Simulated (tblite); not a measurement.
# CH2Br2 (SMILES BrCBr): GFN2-xTB

Aim: the response to a field of CH2Br2. Input form: a Python script.

The results are computed with tblite 0.8.0.

12 further runs of the same task are left out: 12 set aside as unsound or not needed.

**The experiment to reproduce.**

From NIST CCCBDB, for the gas: dipole moment 1.43 D; mean polarisability 58.58 bohr³.

How close the calculation comes is told below.

### Step 1. The structure to begin with

The species is CH2Br2 (5 atoms), meant as a singlet with charge 0. SMILES: `BrCBr`. The shape is that of a GFN2-xTB optimisation.

Bond lengths: Br1–C2 1.941 Å, C2–Br3 1.938 Å, C2–H4 1.088 Å, C2–H5 1.088 Å. Angles: Br1–C2–Br3 112.2°, Br1–C2–H4 108.2°, Br1–C2–H5 108.2°, Br3–C2–H4 108.4°, Br3–C2–H5 108.2°, H4–C2–H5 111.8°.

### Step 2. The response to a field at GFN2-xTB

Input file geom.xyz:

```xyz
5

Br    -0.570180    -0.887910     1.509030
C     -0.110680     0.132110    -0.076630
Br     1.624310    -0.358870    -0.786140
H     -0.084750     1.185440     0.193320
H     -0.858700    -0.070760    -0.839580
```

Input file run.py:

```python
import json
import numpy as np
from tblite.interface import Calculator
from tblite.library import ffi
from tblite.interface import symbols_to_numbers

symbols = list(map(str, np.loadtxt("geom.xyz", skiprows=2, usecols=0, dtype=str, ndmin=1)))
numbers = np.array(symbols_to_numbers(symbols))
positions = np.loadtxt("geom.xyz", skiprows=2, usecols=(1, 2, 3), ndmin=2) / 0.529177210903

def dipole(field):
    tb = Calculator("GFN2-xTB", numbers, positions, charge=0, uhf=0)
    tb.set("verbosity", 0)
    tb.set("accuracy", 0.01)
    tb.add("electric-field", ffi.new("double[3]", list(field)))
    return tb.singlepoint()

F = 0.001  # field step, atomic units
wfn = dipole([0.0, 0.0, 0.0])
alpha = np.array([(dipole(F * v).get('dipole') - dipole(-F * v).get('dipole')) / (2 * F) for v in np.eye(3)])
print(f"E = {wfn.get('energy'):.8f} Eh")
print("polarizability tensor (bohr^3)")
for row in alpha:
    print("".join(f"{v:12.4f}" for v in row))
w = np.linalg.eigvalsh((alpha + alpha.T) / 2)
print("principal values", np.round(w, 3), " isotropic %.3f" % w.mean())
out = {k: np.asarray(wfn.get(k)).tolist() for k in ("energy", "gradient", "charges", "dipole", "orbital-energies", "orbital-occupations")}
out.update(symbols=symbols, positions=(positions * 0.529177210903).tolist(), alpha=alpha.tolist())
json.dump(out, open("results.json", "w"))
```

Run with:

```console
python run.py
```

The program printed:

```text
E = -11.30930974 Eh
polarizability tensor (bohr^3)
    131.6486      6.4893    -39.4359
      6.4903     95.6297    -12.0163
    -39.4353    -12.0167    134.0550
principal values [ 89.759  97.074 174.501]  isotropic 120.444
```

It took 0.93 s on 1 thread of Intel Xeon at 2.50GHz (Skylake/Cascade Lake), shared host.

### Step 3. Summary of results

Level: GFN2-xTB.

```
                  quantity         value
              total energy  -11.30931 Eh
             dipole moment        3.25 D
               HOMO energy     -11.74 eV
               LUMO energy      -7.30 eV
             HOMO–LUMO gap       4.44 eV
  largest force on an atom    0.023 eV/Å
mean static polarisability   120.4 bohr³
```

In words: The measured dipole moment is 1.43 D (NIST CCCBDB); the computed value is 1.82 D (127 %) too high. Experiment gives 58.6 bohr³ for the mean polarisability (NIST CCCBDB), so the computed value is 61.9 bohr³ (106 %) too high.
